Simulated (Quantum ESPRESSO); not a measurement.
Input of a Quantum ESPRESSO 7.5 run:

Contents of pw.in:

```
&CONTROL
  calculation = 'scf'
  prefix = 'pwscf'
  outdir = './tmp'
  pseudo_dir = './pseudo'
  tprnfor = .true.
  tstress = .true.
  disk_io = 'nowf'
/
&SYSTEM
  ibrav = 0
  nat = 2
  ntyp = 2
  ecutwfc = 56
  ecutrho = 448
  nbnd = 54
  occupations = 'smearing'
  smearing = 'fd'
  degauss = 0.00367493
  noncolin = .true.
  starting_magnetization(1) = 0.1123
  angle1(1) = 95.83
  angle2(1) = -74.62
  starting_magnetization(2) = 0.078
  angle1(2) = 134
  angle2(2) = -25.62
/
&ELECTRONS
  conv_thr = 4d-10
  electron_maxstep = 120
  mixing_beta = 0.3
/
ATOMIC_SPECIES
Co    58.9332 co_pbesol_v1.2.uspp.F.UPF
Mn    54.9380 mn_pbesol_v1.5.uspp.F.UPF
CELL_PARAMETERS angstrom
   2.8536000000    0.0000000000    0.0000000000
   0.0000000000    2.8536000000    0.0000000000
   0.0000000000    0.0000000000    2.8536000000
ATOMIC_POSITIONS angstrom
Co     1.4268000000    1.4268000000    1.4268000000
Mn     0.0000000000    0.0000000000    0.0000000000
K_POINTS automatic
9 9 9 0 0 0
```

Potentials or basis: GBRV 1.5 PBEsol.

Launch:

```bash
$ OMP_NUM_THREADS=1 mpirun -n 2 pw.x -nk 2 -in pw.in > pw.out
```

(1) Estimate the net moment.

(2) Estimate the absolute moment.

Results:

(1) 4.04 μB per cell.

(2) 4.15 μB per cell.

Timing: the PBEsol single point behind this (2 atoms in its input) needed 10 min of wall time on 2 MPI ranks of Intel Xeon Platinum 8375C (Ice Lake). The host was shared with other jobs.
